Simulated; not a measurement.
# TaN: a two-dimensional strain map

This session takes TaN and sets out to strain the cell in the xy plane and along z independently.

Method: DFT r2SCAN, scalar-relativistic, plane waves, PAW.

1 further run of the same task is left out (set aside as unsound or not needed). Runs told in other sessions of the task aren't counted.

### Step 1. The system as given

Symmetry: P6/mmm, No. 191, hexagonal system. Conventional cell: a = 5.239 Å, b = 5.239 Å, c = 2.905 Å, α = 90.00°, β = 90.00°, γ = 120.00°. Ta (site symmetry 6/mmm) is surrounded by 6 N at 2.62 Å and 2 Ta at 2.90 Å. Around Ta (site symmetry -6m2) lie 6 N at 2.10 Å. N (site symmetry mmm) has 6 Ta at 2.10 to 2.62 Å in its first shell of neighbours.

Structure file:

```cif
data_structure
_symmetry_space_group_name_H-M 'P6/mmm'
_symmetry_Int_Tables_number 191
_cell_length_a 5.2393
_cell_length_b 5.2393
_cell_length_c 2.9048
_cell_angle_alpha 90.000
_cell_angle_beta 90.000
_cell_angle_gamma 120.000
_cell_volume 69.05
loop_
_atom_site_label
_atom_site_type_symbol
_atom_site_symmetry_multiplicity
_atom_site_Wyckoff_symbol
_atom_site_fract_x
_atom_site_fract_y
_atom_site_fract_z
_atom_site_occupancy
Ta1 Ta 1 a 0.00000 0.00000 0.00000 1
Ta2 Ta 2 d 0.33333 0.66667 0.50000 1
N1 N 3 f 0.50000 0.00000 0.00000 1
```

This cell was relaxed beforehand with the same method: volume 11.51 Å³/atom, gap on the mesh none (metal).

### Step 2. The reference cell

The reference gives a free energy of -30992.6736 eV, pressure 0.00 GPa, largest force 0.000 eV/Å and gap on the mesh none (metal). It was computed beforehand with the settings of the runs below.

### Step 3. Next: a two-dimensional strain map

The cell is strained by p along both x and y and by q along z, with fractional coordinates fixed.

### Step 4. Point p = -0.080, q = -0.080

Contents of input.yaml:

```yaml
crystal:
  lattice:
    - [4.8201415119, 0.0, 0.0]
    - [-2.410070756, 4.1743649992, 0.0]
    - [0.0, 0.0, 2.6723949174]
  atoms:
    - { symbol: Ta, position: [0.0, 0.0, 0.0] }
    - { symbol: Ta, position: [0.3333333333, 0.6666666667, 0.5] }
    - { symbol: Ta, position: [0.6666666667, 0.3333333333, 0.5] }
    - { symbol: "N", position: [0.5, 0.0, 0.0] }
    - { symbol: "N", position: [0.5, 0.5, 0.0] }
    - { symbol: "N", position: [0.0, 0.5, 0.0] }
basis:
  ecutwfc: 500
kpoints:
  mp_grid: { grid: [12, 12, 16] }
hamiltonian:
  xc: r2scan
scf:
  occupations: { method: gaussian, width: 0.15 }
output:
  forces: true
  stress: true
  eigenvalues: true
```

Started as:

```bash
dft run input.yaml --threads 2 --pin off --max-ram 5120MiB --backend cpu --events-out ev --progress --plain --runs-dir out
```

What it wrote, cut to the lines that bear on the results:

```text
Warning: RAYON_NUM_THREADS=2 ignored (pool sized by the plan → 2); use --threads N
[...]
Pseudopotentials: kind: paw
Pseudopotential: Ta, paw, valence charge 13, recommended cutoff 500 eV (meta_gga), Ta.paw
Pseudopotential: N, paw, valence charge 5, recommended cutoff 500 eV (meta_gga), N.paw
Functional definition: r2SCAN
[...]
Crystal: 6 atoms, lattice volume = 53.771 Å³
Basis set: ecut = 500 eV, 1311 PW (Γ), exchange–correlation on 144×144×80 points (64 copies of the dense FFT grid, shifted against one another)
Bands: 33, of which v1, the nominal top of the filled ones, is band 27 counted from 1 (26 counted from 0)
Symmetry: 24 space group operations
Space group: P6/mmm (ITA 191), of the structure as read, at distance tolerance 3.8e-5 Å
k-points: 171 of 2304
[...]
SCF iter   1: F=—  HF=-30987.117324 eV  |F-HF|=—  |Δ(HF+E_count)|=         —  Δρ=1.49e-2  dr2=1.94e-1  dr2_τ=9.66e-1  ethr=1.77e-3  ⟨swp⟩=5.5  Hψ=24605  notcnv=0
[...]
SCF iter   7: F=-30987.484117 eV  HF=-30987.484117 eV  |F-HF|=1.02e-10  |Δ(HF+E_count)|=   4.49e-7  Δρ=1.34e-5  dr2=7.14e-8  dr2_τ=3.12e-9  ethr=1.85e-10  ⟨swp⟩=9.6  Hψ=30064  notcnv=0
[...]
SCF converged after 7 iterations
Free energy (F): -30987.484117 eV
[...]
E sigma→0 (E₀):  -30987.481055 eV
Entropy (-TS):   -0.006123 eV (-1.021 meV/atom)
Fermi energy:    25.158607 eV
[...]
--- Forces (eV/Å), atoms counted from 1 ---
  atom   1  Ta     0.00000000    -0.00000000     0.00000000
  atom   2  Ta    -0.00000000     0.00000000     0.00000000
  atom   3  Ta     0.00000000     0.00000000    -0.00000000
  atom   4  N      0.00000000     0.00000000     0.00000000
  atom   5  N      0.00000000     0.00000000     0.00000000
  atom   6  N      0.00000000     0.00000000     0.00000000
[...]
--- Stress (GPa, compression-positive) ---
      117.276789      -0.000000       0.000000
       -0.000000     117.276789       0.000000
        0.000000       0.000000     170.042092
  P = ⅓ Tr σ = 134.8652 GPa (1348.652 kbar)
--- Band table (eV; the first three rows and the last of 171) ---
[...]
```

It took 41 s on 2 threads of Intel Xeon at 2.50GHz (Skylake/Cascade Lake), shared host; peak memory 0.67 GiB.

### Step 5. At p = -0.080, q = 0.000

Edit input.yaml of step 4 so:

```diff
@@ -4,3 +4,3 @@
     - [-2.410070756, 4.1743649992, 0.0]
-    - [0.0, 0.0, 2.6723949174]
+    - [0.0, 0.0, 2.9047770841]
   atoms:
```

Started as:

```bash
dft run input.yaml --threads 2 --pin off --max-ram 5120MiB --backend cpu --events-out ev --progress --plain --runs-dir out
```

What it wrote, cut to the lines that bear on the results:

```text
[...]
SCF converged after 8 iterations
Free energy (F): -30990.611147 eV
[...]
E sigma→0 (E₀):  -30990.604620 eV
Entropy (-TS):   -0.013053 eV (-2.175 meV/atom)
Fermi energy:    23.116852 eV
[...]
--- Forces (eV/Å), atoms counted from 1 ---
  atom   1  Ta    -0.00000000    -0.00000000     0.00000000
  atom   2  Ta    -0.00000000    -0.00000000     0.00000000
  atom   3  Ta     0.00000000     0.00000000     0.00000000
  atom   4  N     -0.00000000     0.00000000     0.00000000
  atom   5  N      0.00000000     0.00000000     0.00000000
  atom   6  N      0.00000000     0.00000000     0.00000000
[...]
--- Stress (GPa, compression-positive) ---
       71.638514       0.000000       0.000000
        0.000000      71.638514       0.000000
        0.000000       0.000000      54.567662
  P = ⅓ Tr σ = 65.9482 GPa (659.482 kbar)
--- Band table (eV; the first three rows and the last of 171) ---
[...]
```

It took 41 s on 2 threads of Intel Xeon at 2.50GHz (Skylake/Cascade Lake), shared host; peak memory 0.72 GiB.

### Step 6. p = -0.080, q = 0.080

Edit input.yaml of step 5 so:

```diff
@@ -4,3 +4,3 @@
     - [-2.410070756, 4.1743649992, 0.0]
-    - [0.0, 0.0, 2.9047770841]
+    - [0.0, 0.0, 3.1371592508]
   atoms:
```

Started as:

```bash
dft run input.yaml --threads 2 --pin off --max-ram 5120MiB --backend cpu --events-out ev --progress --plain --runs-dir out
```

What it wrote, cut to the lines that bear on the results:

```text
Warning: RAYON_NUM_THREADS=2 ignored (pool sized by the plan → 2); use --threads N
[...]
[... 4 set-up lines as earlier in the session ...]
[...]
Crystal: 6 atoms, lattice volume = 63.123 Å³
Basis set: ecut = 500 eV, 1613 PW (Γ), exchange–correlation on 144×144×96 points (64 copies of the dense FFT grid, shifted against one another)
Bands: 33, of which v1, the nominal top of the filled ones, is band 27 counted from 1 (26 counted from 0)
[... 1 set-up line as earlier in the session ...]
Space group: P6/mmm (ITA 191), of the structure as read, at distance tolerance 4.0e-5 Å
k-points: 171 of 2304
[...]
SCF iter   1: F=—  HF=-30990.985000 eV  |F-HF|=—  |Δ(HF+E_count)|=         —  Δρ=2.25e-2  dr2=4.95e-1  dr2_τ=6.11e-1  ethr=1.77e-3  ⟨swp⟩=5.5  Hψ=23349  notcnv=0
[...]
SCF iter   8: F=-30991.149136 eV  HF=-30991.149136 eV  |F-HF|=5.10e-9  |Δ(HF+E_count)|=   7.64e-8  Δρ=5.08e-6  dr2=1.54e-8  dr2_τ=9.74e-10  ethr=1.85e-10  ⟨swp⟩=10.4  Hψ=25931  notcnv=0
[...]
SCF converged after 8 iterations
Free energy (F): -30991.149136 eV
[...]
E sigma→0 (E₀):  -30991.140503 eV
Entropy (-TS):   -0.017266 eV (-2.878 meV/atom)
Fermi energy:    21.245328 eV
[...]
--- Forces (eV/Å), atoms counted from 1 ---
  atom   1  Ta    -0.00000000     0.00000000     0.00000000
  atom   2  Ta     0.00000000     0.00000000     0.00000000
  atom   3  Ta    -0.00000000    -0.00000000     0.00000000
  atom   4  N     -0.00000000     0.00000000     0.00000000
  atom   5  N      0.00000000     0.00000000     0.00000000
  atom   6  N      0.00000000     0.00000000     0.00000000
[...]
--- Stress (GPa, compression-positive) ---
       39.253771      -0.000000       0.000000
       -0.000000      39.253771       0.000000
        0.000000       0.000000     -12.985981
  P = ⅓ Tr σ = 21.8405 GPa (218.405 kbar)
--- Band table (eV; the first three rows and the last of 171) ---
[...]
```

Run time: 45 s. Hardware: 2 threads of Intel Xeon at 2.50GHz (Skylake/Cascade Lake), shared host; peak memory 0.74 GiB.

### Step 7. Point p = 0.000, q = -0.080

Edit input.yaml of step 6 so:

```diff
@@ -2,5 +2,5 @@
   lattice:
-    - [4.8201415119, 0.0, 0.0]
-    - [-2.410070756, 4.1743649992, 0.0]
-    - [0.0, 0.0, 3.1371592508]
+    - [5.2392842521, 0.0, 0.0]
+    - [-2.6196421261, 4.53735326, 0.0]
+    - [0.0, 0.0, 2.6723949174]
   atoms:
@@ -24 +24,5 @@
   eigenvalues: true
+  write_density: true
+  write_potential: true
+  elf: true
+  volumetric_format: npy
```

Started as:

```bash
dft run input.yaml --threads 2 --pin off --max-ram 5120MiB --backend cpu --events-out ev --progress --plain --runs-dir out
```

What it wrote:

```text
Warning: RAYON_NUM_THREADS=2 ignored (pool sized by the plan → 2); use --threads N
Engine: dft, x86_64-unknown-linux-gnu
[... 4 set-up lines as earlier in the session ...]
  parameter k0 = 0.174
  parameter k1 = 0.065
  parameter a1 = 4.9479
  exchange = r2scan_x(k0 = k0, k1 = k1, a1 = a1)
  correlation = r2scan_c
Crystal: 6 atoms, lattice volume = 63.529 Å³
Basis set: ecut = 500 eV, 1605 PW (Γ), exchange–correlation on 160×160×80 points (64 copies of the dense FFT grid, shifted against one another)
Bands: 33, of which v1, the nominal top of the filled ones, is band 27 counted from 1 (26 counted from 0)
[... 2 set-up lines as earlier in the session ...]
k-points: 171 of 2304
Non-local potential: Ta, projectors of the file, l = 0: 3, l = 1: 2, l = 2: 2, l = 3: 1
Non-local potential: N, projectors of the file, l = 0: 2, l = 1: 2, l = 2: 1
PAW form: soft (Blöchl's): semilocal exchange-correlation on the pseudo side does not see the compensation charge
PAW frozen core: Ta, regenerated for the run's functional (the file was generated under x = pbe(κ = 0.804, μ = 0.2195149727645171), c = pbe(β = 0.06672455060314922))
PAW frozen core: N, regenerated for the run's functional (the file was generated under x = pbe(κ = 0.804, μ = 0.2195149727645171), c = pbe(β = 0.06672455060314922))
PAW one-centre angular grid: Ta, 590 points (default); XC on 160 Gauss nodes
PAW one-centre angular grid: N, 302 points (default); XC on 160 Gauss nodes
Initial density: superposition of atomic densities (neutral atoms: chi_scale 0, normalization atom), corrected by the library's trained network
Initial wavefunctions: pseudopotential atomic-orbital guess
Functional: x = r2scan, c = r2scan; τ floored in thin density (d = 2e-4 eV/Å³)
SCF iter   1: F=—  HF=-30991.066301 eV  |F-HF|=—  |Δ(HF+E_count)|=         —  Δρ=1.32e-2  dr2=1.01e-1  dr2_τ=6.28e-1  ethr=1.77e-3  ⟨swp⟩=5.6  Hψ=23399  notcnv=0
preconditioner: auto → Kerker (q_TF=auto, 2.655 Å⁻¹)  [metal: Δε(μ)=0.036 eV  Ē_g=10.546 eV  σ=0.150 eV  W_gap=0.14  n_scr=14 (ndim 8)  ℏωp=25.5 eV  f_vac=0.000  D(μ)=0.50/eV (n_scr^D=0)]
SCF iter   2: F=—  HF=-30991.326315 eV  |F-HF|=—  |Δ(HF+E_count)|=   2.60e-1  Δρ=8.88e-3  dr2=3.77e-2  dr2_τ=2.30e-3  ethr=1.86e-4  ⟨swp⟩=2.0  Hψ=11271  notcnv=0  defer=196
SCF iter   3: F=—  HF=-30991.331819 eV  |F-HF|=—  |Δ(HF+E_count)|=   5.50e-3  Δρ=3.26e-3  dr2=7.38e-3  dr2_τ=8.38e-4  ethr=6.98e-5  ⟨swp⟩=2.0  Hψ=8003  notcnv=0  defer=196
SCF iter   4: F=—  HF=-30991.330395 eV  |F-HF|=—  |Δ(HF+E_count)|=   1.42e-3  Δρ=6.67e-4  dr2=3.06e-4  dr2_τ=8.14e-5  ethr=1.37e-5  ⟨swp⟩=2.0  Hψ=7943  notcnv=0  defer=196
SCF iter   5: F=—  HF=-30991.330442 eV  |F-HF|=—  |Δ(HF+E_count)|=   4.75e-5  Δρ=2.49e-4  dr2=6.18e-5  dr2_τ=2.50e-6  ethr=5.67e-7  ⟨swp⟩=2.3  Hψ=8193  notcnv=0  defer=196
SCF iter   6: F=—  HF=-30991.330442 eV  |F-HF|=—  |Δ(HF+E_count)|=   1.17e-7  Δρ=9.15e-5  dr2=6.48e-6  dr2_τ=3.66e-7  ethr=1.14e-7  ⟨swp⟩=2.6  Hψ=8765  notcnv=0  defer=202
SCF iter   7: F=-30991.330442 eV  HF=-30991.330442 eV  |F-HF|=6.08e-9  |Δ(HF+E_count)|=   9.24e-7  Δρ=1.06e-5  dr2=6.07e-8  dr2_τ=8.29e-9  ethr=1.85e-10  ⟨swp⟩=13.5  Hψ=44749  notcnv=0
SCF 1 converged in 7 iterations: F = -30991.330442 eV  dr2 = 6.07e-8
SCF converged after 7 iterations
Free energy (F): -30991.330442 eV
Harris-Foulkes:  -30991.330442 eV  (|F-HF|=6.08e-9)
Internal energy: -30991.324982 eV  (E = F + TS)
E sigma→0 (E₀):  -30991.327712 eV
Entropy (-TS):   -0.005459 eV (-0.910 meV/atom)
Fermi energy:    21.102168 eV
--- Per-component energies (eV) ---
  E_band       = -191.714796
  E_kinetic    = 1526.833836
  E_local      = -2008.718777  (includes V_loc(G=0)·N_el)
  E_nonlocal   = 185.342160
  E_hartree    = 707.928156
  E_xc         = -802.012328
  E_vxc        = -932.597293  (∫ρ·V_xc dr)
  E_paw        = -25660.674461  (= ΣΔE_a)
  E_vpaw       = -426.593205  (= ΣTr[D̂ρ^β])
  E_aug_tail   = 0.000300  (compensation charges beyond the density's cutoff)
  E_vtau       = 48.156240  (kinetic-family band-sum trace: ∫τ·v_τ [+ j·A + Jᵃ·Aᵃ] dr)
  E_ewald      = -4937.666333
  E_core_change = -2.357535  (= ΣΔE_core)
  E_smearing   = -0.005459  (= −TS)
  E_closure    = 0.000000  (closes the sum)
  Σ components = -30991.330442   (vs F -30991.330442, Δ=0.00e0)
--- Forces (eV/Å), atoms counted from 1 ---
  atom   1  Ta     0.00000000    -0.00000000     0.00000000
  atom   2  Ta     0.00000000     0.00000000     0.00000000
  atom   3  Ta    -0.00000000    -0.00000000     0.00000000
  atom   4  N      0.00000000    -0.00000000     0.00000000
  atom   5  N      0.00000000     0.00000000     0.00000000
  atom   6  N      0.00000000     0.00000000     0.00000000
  max |Σ_I F_I| component: 4.63e-17 eV/Å
--- Stress (GPa, compression-positive) ---
       21.055383       0.000000       0.000000
        0.000000      21.055383       0.000000
        0.000000       0.000000      85.185962
  P = ⅓ Tr σ = 42.4322 GPa (424.322 kbar)
--- Band table (eV; the first three rows and the last of 171) ---
  k-point 0: bands = ["-49.9239", "-49.8742", "-49.4960", "-16.3892", "-16.3892", "-15.9283", "-15.9283", "-15.4909", "-15.4909", "-15.3208", "-15.1776", "-14.2418", "1.0624", "4.3528", "4.3528", "9.8765", "12.9003", "12.9003", "14.9091", "14.9091", "14.9396", "17.0418", "17.0418", "17.6529", "17.9169", "18.2106", "19.5164", "19.5164", "21.8195", "23.0483", "23.0483", "23.1349", "23.9294"]
  k-point 1: bands = ["-49.9187", "-49.8691", "-49.4915", "-16.3762", "-16.3762", "-15.9167", "-15.9167", "-15.4861", "-15.4861", "-15.4023", "-15.2518", "-14.3031", "1.1831", "4.3070", "4.3070", "10.0808", "12.9256", "12.9256", "14.8007", "14.8007", "15.0114", "16.7648", "16.7648", "17.6843", "17.9137", "18.3573", "19.6309", "19.6309", "21.8915", "23.0913", "23.0913", "23.2184", "24.0647"]
  k-point 2: bands = ["-49.9039", "-49.8545", "-49.4786", "-16.3388", "-16.3388", "-15.8834", "-15.8834", "-15.6287", "-15.4727", "-15.4727", "-15.4591", "-14.4751", "1.5275", "4.1747", "4.1747", "10.6675", "12.9780", "12.9780", "14.5368", "14.5368", "15.0501", "16.1365", "16.1365", "17.7752", "17.9197", "18.9867", "19.9311", "19.9311", "22.1063", "22.5171", "22.5171", "23.4662", "24.4243"]
  k-point 170: bands = ["-49.7624", "-49.7624", "-49.3766", "-17.0639", "-17.0639", "-16.1071", "-15.8107", "-15.8107", "-15.6731", "-15.5446", "-15.3861", "-15.3861", "2.9680", "3.8730", "3.8730", "12.3000", "12.3000", "12.7004", "13.4310", "13.4310", "13.4627", "14.3220", "16.9278", "16.9278", "18.0109", "18.0109", "19.6563", "23.8549", "23.9524", "23.9524", "24.0637", "24.0637", "25.6678"]
```

Run time: 54 s. Hardware: 2 threads of Intel Xeon at 2.50GHz (Skylake/Cascade Lake), shared host; peak memory 0.74 GiB.

Density in a lattice plane of the grid's cell (edges 5.24 and 5.24 Å, at 0.000 of the third edge), which holds Ta and N.

Ten even steps from '0' (0.18 e/Å³) to '9' (4.39 e/Å³):
```
997300001367753100013799
863000001355421000014799
310000001222100000012455
000000000111000000001111
000000000000000000000000
000000000000000000000000
122210000001122110000000
455321000013454310000012
777420000136776310000135
786310001367876310001368
753100001367763100002477
421000001345431000012355
100000001122110000001222
000000000000000000000000
000000000000000000000000
011110000000011100000000
355421000000122210000001
899741000012455310000036
999731000135776310000379
689620000257775200002698
```
Columns run along the first of these edges and rows up along the second, over one cell in 24 and 20 even steps from the bottom left corner. Atoms in the plane (fractional): Ta at (0.00, 0.00), N at (0.50, 1.00), N at (0.50, 0.50), N at (0.00, 0.50).

ELF in the same plane.

Ten even steps from ' ' (0.00) to '@' (0.82):
```
--**%%**::..--##@@@@##====##@@%%**::..--##%%**--
%%%%**::....==##@@@@@@%%@@@@%%**--....--##%%%%##
##==..  ....--**%%@@@@@@@@##==::..  ..--**%%%%%%
::..........::==**####**==::............--====--
..--====--::..::------::::::--====--............
**######**==::::::::::::==**######++--........--
%%@@@@@@%%**--::::--==##%%@@@@@@%%##==::..::++##
%%##%%@@@@**--::::++%%@@@@%%%%@@@@##--..::++%%@@
----##@@@@++::::++%%@@%%==--**@@@@**::::++%%@@##
  --%%@@##--::--%%@@%%--..--%%@@%%--::--##@@%%--
--##@@%%++::::**@@@@**--==%%@@%%++::::++@@@@##--
%%@@%%++::..--##@@@@%%%%@@@@%%++::::--**@@@@%%##
%%##++::..::==##%%@@@@@@%%##==--::::--**%%@@@@@@
**--........--++######**==::::::::::::==**######
..............--====--::::::------::..::--====--
::--====--............::==**####**==::..........
##%%%%%%**--..  ..::==##@@@@@@@@%%**--....  ..==
%%##%%%%##--....--**%%@@@@%%@@@@@@##==....::**%%
----**%%##--..::**%%@@##====##@@@@##--..::**%%**
  ::##%%++....++%%@@##::  ::##@@%%++....++%%##::
```
Columns run along the first of these edges and rows up along the second, over one cell in 24 and 20 even steps from the bottom left corner. Atoms in the plane (fractional): Ta at (0.00, 0.00), N at (0.50, 1.00), N at (0.50, 0.50), N at (0.00, 0.50).

Both are smooth fields of the valence electrons: close to the nuclei they are not physical.

Outside the cores ELF peaks at 0.83 in the shell around N, 0.6 Å from N; 0.82 beside N, off the lines to its neighbours, 0.6 Å from N; 0.58 between the atoms, 1.7 Å from Ta.

### Step 8. At p = 0.000, q = 0.080

Edit input.yaml of step 7 so:

```diff
@@ -4,3 +4,3 @@
     - [-2.6196421261, 4.53735326, 0.0]
-    - [0.0, 0.0, 2.6723949174]
+    - [0.0, 0.0, 3.1371592508]
   atoms:
@@ -24,5 +24 @@
   eigenvalues: true
-  write_density: true
-  write_potential: true
-  elf: true
-  volumetric_format: npy
```

Started as:

```bash
dft run input.yaml --threads 2 --pin off --max-ram 5120MiB --backend cpu --events-out ev --progress --plain --runs-dir out
```

What it wrote, cut to the lines that bear on the results:

```text
[...]
SCF converged after 8 iterations
Free energy (F): -30991.788952 eV
[...]
E sigma→0 (E₀):  -30991.782153 eV
Entropy (-TS):   -0.013597 eV (-2.266 meV/atom)
Fermi energy:    17.609493 eV
[...]
--- Forces (eV/Å), atoms counted from 1 ---
  atom   1  Ta     0.00000000     0.00000000     0.00000000
  atom   2  Ta     0.00000000     0.00000000     0.00000000
  atom   3  Ta     0.00000000    -0.00000000     0.00000000
  atom   4  N      0.00000000     0.00000000     0.00000000
  atom   5  N      0.00000000     0.00000000     0.00000000
  atom   6  N      0.00000000     0.00000000     0.00000000
[...]
--- Stress (GPa, compression-positive) ---
      -14.075251      -0.000000       0.000000
       -0.000000     -14.075251       0.000000
        0.000000       0.000000     -46.797716
  P = ⅓ Tr σ = -24.9827 GPa (-249.827 kbar)
--- Band table (eV; the first three rows and the last of 171) ---
[...]
```

Wall time 51 s (2 threads of Intel Xeon at 2.50GHz (Skylake/Cascade Lake), shared host); peak memory 0.82 GiB.

[end of part 1 of 2]
